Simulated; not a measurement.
# GaNH+ (triplet): one geometry, many settings, part 2 of 2

Gaussian basis; the settings change from run to run. The steps go on from the part before.

## 5. CCSD(T) on UHF/cc-pVDZ

File in.yaml:

```yaml
crystal:
  periodic: [false, false, false]
  atoms:
    - {symbol: N, position_ang: [0.000000, 0.093904, 1.661900]}
    - {symbol: Ga, position_ang: [0.000000, -0.039184, -0.318801]}
    - {symbol: H, position_ang: [0.000000, 1.405604, -1.041722]}
basis:
  gaussian: {orbitals: cc-pVDZ}
total_charge: 1
magnetization: {spin_polarized: true, initial_magnetization: 2}
correlation: {method: ccsd_t, electrons: valence}
```

Run with:

```sh
$ dft run in.yaml --threads 1 --pin off --events-out ev --progress --plain --max-ram 2393MiB
```

Standard output:

```text
Functional definition: HF
  name "HF"
  cite "Fock, Z. Phys. 61, 126 (1930) doi:10.1007/BF01340294"
  parent pbe
  exchange = exact_x
  correlation = 0
502 factors; integrals over basis functions are off by at most 8.7e-4 eV
mean field evaluation 1: about -53812.3883 eV, gradient 3.1e1 eV
mean field evaluation 2: about -53812.3934 eV, gradient 3.1e1 eV
mean field evaluation 4: about -53819.6416 eV, gradient 4.0e0 eV
mean field evaluation 8: about -53820.4992 eV, gradient 1.5e0 eV
mean field evaluation 16: about -53820.7371 eV, gradient 4.7e-6 eV
mean field evaluation 32: about -53820.3172 eV, gradient 1.8e0 eV
mean field evaluation 64: about -53818.1151 eV, gradient 2.8e-4 eV
mean field evaluation 96: about -53818.3224 eV, gradient 6.4e-1 eV
mean field evaluation 128: about -53818.6925 eV, gradient 5.4e0 eV
mean field evaluation 160: about -53818.0281 eV, gradient 2.4e-1 eV
mean field evaluation 192: about -53817.9554 eV, gradient 1.9e0 eV
mean field evaluation 224: about -53818.0275 eV, gradient 7.7e-1 eV
mean field evaluation 256: about -53817.9255 eV, gradient 7.1e-1 eV
mean field evaluation 288: about -53818.3304 eV, gradient 1.1e-2 eV
mean field evaluation 320: about -53818.2495 eV, gradient 2.5e0 eV
mean field evaluation 352: about -53818.3816 eV, gradient 8.1e-1 eV
mean field -53820.73706029 eV, -1977.8756059599 hartree, gradient 4.7e-6 eV, S^2 2.730927; 11 other end points of the search recorded, 0 dependent functions left out
determinant -53820.73706029 eV, -1977.8756059599 hartree, with singles and doubles -53825.41295818 eV, -1978.0474420379 hartree
determinant -53818.33041706 eV, -1977.7871634525 hartree, with singles and doubles -53822.86870450 eV, -1977.9539424395 hartree
determinant -53818.11511830 eV, -1977.7792513689 hartree, with singles and doubles -53823.30764588 eV, -1977.9700732379 hartree
10 core orbitals not correlated: weight in the atoms' cores, before any rotation towards them, 1.000 or more for the frozen orbitals, at most 0.000 for the correlated occupied ones
reference -53820.73706029 eV, -1977.8756059599 hartree; 10, 8 occupied and 26, 28 virtual orbitals, 502 factors
second order -3.57478510 eV of doubles, -0.00000000 eV of singles
cycle   1  -4.67813906 eV  change   -2.2e-3 eV  update   7.5e-3
cycle   2  -4.68713520 eV  change   -9.0e-3 eV  update   6.3e-3
cycle   3  -4.69526660 eV  change   -8.1e-3 eV  update   4.3e-3
cycle   4  -4.70187090 eV  change   -6.6e-3 eV  update   2.7e-3
cycle   5  -4.70988464 eV  change   -8.0e-3 eV  update   1.3e-3
cycle   6  -4.71295643 eV  change   -3.1e-3 eV  update   6.0e-4
cycle   7  -4.71334148 eV  change   -3.9e-4 eV  update   3.0e-4
cycle   8  -4.71318517 eV  change    1.6e-4 eV  update   1.8e-4
cycle   9  -4.71326085 eV  change   -7.6e-5 eV  update   1.2e-4
cycle  10  -4.71328189 eV  change   -2.1e-5 eV  update   7.4e-5
cycle  11  -4.71333231 eV  change   -5.0e-5 eV  update   3.9e-5
cycle  12  -4.71332898 eV  change    3.3e-6 eV  update   1.6e-5
cycle  13  -4.71331335 eV  change    1.6e-5 eV  update   7.6e-6
perturbative correction -0.16649156 eV, -0.0061184521 hartree
Total energy: -53825.61686521 eV, -1978.0549354829 hartree
```

It took 9.5 s on 1 thread of Arm Neoverse V2, shared host.

From the report: ⟨S²⟩ of the determinant 2.731 (pure triplet: 2.00); correlation -4.8798 eV; T1 0.056; largest double amplitude 0.07. The determinant of CCSD(T) (⟨S²⟩ 2.73) is far from a pure spin state, so its energy mixes those of several spin states; high orders of coupled cluster remove much of that, low ones don't.

## 6. CCSD(T) on UHF/cc-pVDZ

Edit in.yaml of step 5 so:

```diff
@@ -10,2 +10,3 @@
 magnetization: {spin_polarized: true, initial_magnetization: 2}
-correlation: {method: ccsd_t, electrons: valence}
+correlation: {method: ccsd_t, electrons: all}
+output: {forces: true}
```

The command is unchanged.

Standard output:

```text
Functional definition: HF
  name "HF"
  cite "Fock, Z. Phys. 61, 126 (1930) doi:10.1007/BF01340294"
  parent pbe
  exchange = exact_x
  correlation = 0
502 factors; integrals over basis functions are off by at most 8.7e-4 eV
mean field evaluation 1: about -53812.3883 eV, gradient 3.1e1 eV
mean field evaluation 2: about -53812.3934 eV, gradient 3.1e1 eV
mean field evaluation 4: about -53819.6416 eV, gradient 4.0e0 eV
mean field evaluation 8: about -53820.4992 eV, gradient 1.5e0 eV
mean field evaluation 16: about -53820.7371 eV, gradient 4.7e-6 eV
mean field evaluation 32: about -53820.3172 eV, gradient 1.8e0 eV
mean field evaluation 64: about -53818.1151 eV, gradient 2.8e-4 eV
mean field evaluation 96: about -53818.3224 eV, gradient 6.4e-1 eV
mean field evaluation 128: about -53818.6925 eV, gradient 5.4e0 eV
mean field evaluation 160: about -53818.0281 eV, gradient 2.4e-1 eV
mean field evaluation 192: about -53817.9554 eV, gradient 1.9e0 eV
mean field evaluation 224: about -53818.0275 eV, gradient 7.7e-1 eV
mean field evaluation 256: about -53817.9255 eV, gradient 7.1e-1 eV
mean field evaluation 288: about -53818.3304 eV, gradient 1.1e-2 eV
mean field evaluation 320: about -53818.2495 eV, gradient 2.5e0 eV
mean field evaluation 352: about -53818.3816 eV, gradient 8.1e-1 eV
mean field -53820.73706029 eV, -1977.8756059599 hartree, gradient 4.7e-6 eV, S^2 2.730927; 11 other end points of the search recorded, 0 dependent functions left out
determinant -53820.73706029 eV, -1977.8756059599 hartree, with singles and doubles -53825.65980687 eV, -1978.0565135598 hartree
determinant -53818.33041706 eV, -1977.7871634525 hartree, with singles and doubles -53823.09807569 eV, -1977.9623716753 hartree
determinant -53818.11511830 eV, -1977.7792513689 hartree, with singles and doubles -53823.55694252 eV, -1977.9792347205 hartree
reference -53820.73706029 eV, -1977.8756059599 hartree; 20, 18 occupied and 26, 28 virtual orbitals, 502 factors
second order -3.84437182 eV of doubles, -0.00000000 eV of singles
cycle   1  -4.92536537 eV  change   -2.6e-3 eV  update   7.6e-3
cycle   2  -4.93525030 eV  change   -9.9e-3 eV  update   6.4e-3
cycle   3  -4.94382914 eV  change   -8.6e-3 eV  update   4.3e-3
cycle   4  -4.95056702 eV  change   -6.7e-3 eV  update   2.7e-3
cycle   5  -4.95834183 eV  change   -7.8e-3 eV  update   1.3e-3
cycle   6  -4.96165507 eV  change   -3.3e-3 eV  update   6.2e-4
cycle   7  -4.96198379 eV  change   -3.3e-4 eV  update   3.0e-4
cycle   8  -4.96183781 eV  change    1.5e-4 eV  update   1.8e-4
cycle   9  -4.96187412 eV  change   -3.6e-5 eV  update   1.2e-4
cycle  10  -4.96191219 eV  change   -3.8e-5 eV  update   7.5e-5
cycle  11  -4.96195506 eV  change   -4.3e-5 eV  update   4.0e-5
cycle  12  -4.96195212 eV  change    2.9e-6 eV  update   1.6e-5
cycle  13  -4.96194171 eV  change    1.0e-5 eV  update   8.2e-6
cycle  14  -4.96194120 eV  change    5.1e-7 eV  update   4.0e-6
cycle  15  -4.96193771 eV  change    3.5e-6 eV  update   1.9e-6
cycle  16  -4.96193465 eV  change    3.1e-6 eV  update   9.7e-7
perturbative correction -0.18096619 eV, -0.0066503848 hartree
the calculation of the forces begins
mean field evaluation 384: about -53820.7317 eV, gradient 3.1e-2 eV
Total energy: -53825.87996114 eV, -1978.0646040800 hartree
Atom 0 at     0.000000     0.093904     1.661900 Å, force     0.000000    -0.523294     0.290884 eV/Å
Atom 1 at     0.000000    -0.039184    -0.318801 Å, force     0.000000     1.303053     0.063148 eV/Å
Atom 2 at     0.000000     1.405604    -1.041722 Å, force     0.000000    -0.779759    -0.354032 eV/Å
Dipole moment:    -0.000000    -0.198857    -0.344896 e Å
```

It took 39 s on 1 thread of Arm Neoverse V2, shared host; peak memory 0.29 GiB.

From the report: ⟨S²⟩ of the determinant 2.731 (pure triplet: 2.00); correlation -5.1429 eV; T1 0.039; largest double amplitude 0.07. The determinant of CCSD(T) (⟨S²⟩ 2.73) is far from a pure spin state, so its energy mixes those of several spin states; high orders of coupled cluster remove much of that, low ones don't.

## 7. The runs in one table

Where basis and cores are those of an earlier RCCSDT(Q)/cc-pVDZ run (-53825.2039 eV), and the records show the same count of frozen orbitals and kind of state, the miss against it is given; a blank cell means that this couldn't be shown. † marks a result that the program doubts.

| level | correlated | functions | energy (eV) | from RCCSDT(Q) (meV) | time |
| --- | --- | --- | --- | --- | --- |
| FCI/STO-3G | outside noble gas | 24 | -53198.3507 |  | 2.9 s |
| NEVPT2(4,6)/6-31G* | outside noble gas | 52 | -53817.2921 |  | 8 s |
| BCCD on ROHF/cc-pVDZ † | outside noble gas | 46 | -53824.9583 | 245.6 | 7.5 s |
| CCSD(T) on UHF/cc-pVDZ | valence | 46 | -53825.6169 |  | 9.5 s |
| CCSD(T) on UHF/cc-pVDZ | all | 46 | -53825.8800 |  | 39 s |

## 8. What came out

This closing draws on all 2 parts.

```
quantity                         value
    runs                             5
quickest             FCI/STO-3G, 2.9 s
 slowest  CCSD(T) on UHF/cc-pVDZ, 39 s
```

In words: Total energies in different bases, with other cores or another treatment of relativity can't be set against each other. «valence» and «outside noble gas» are the program's key words; the logs give how many orbitals each freezes, and for Ga to Kr the 3d shell needn't follow the word's plain sense. CCSD(T) on UHF/cc-pVDZ took 14 times as long as FCI/STO-3G; the jobs differ in more than the method.
